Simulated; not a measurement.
CoMo, 2 atoms in the cell. It takes space group P-6m2 (No. 187, hexagonal). The conventional cell has a = 2.695 Å, b = 2.695 Å, c = 4.184 Å, α = 90.00°, β = 90.00°, γ = 120.00°. Mo (site symmetry -6m2) has 6 Co at 2.61 Å and 6 Mo at 2.69 Å as nearest neighbours. Co (site symmetry -6m2) has 6 Mo at 2.61 Å and 6 Co at 2.69 Å as nearest neighbours. The cell comes from a database or a generator and needn't be the stable form of this composition.

* Program: an electronic-structure code
* Task: single point
* Functional: PBE
* Potentials or basis: built-in PAW
* Cutoff: 420 eV (not typed: the program's choice for these potentials)
* k mesh: 11 × 11 × 7
* Occupations: gaussian, width 0.016 eV
* Spin: collinear spin, ferromagnetic start
* Starting moments: [1.0, 2.0] μB

Potentials or basis: built-in PAW.

Run with:

```sh
$ dft run input.yaml --threads 2 --pin off --max-ram 5632MiB --backend cpu --events-out ev --progress --plain --runs-dir out
```

Hardware: 2 threads of Intel(R) Xeon(R) Processor @ 2.50GHz (Skylake/Cascade Lake), with other jobs on the host.

Task: How long does it take, and how much memory?

Result: It took 11 s on 2 threads of Intel(R) Xeon(R) Processor @ 2.50GHz (Skylake/Cascade Lake), with other jobs on the host, peak memory 0.4 GiB. Counts: scf iterations 13, plane waves 535, k points 64, bands 21.
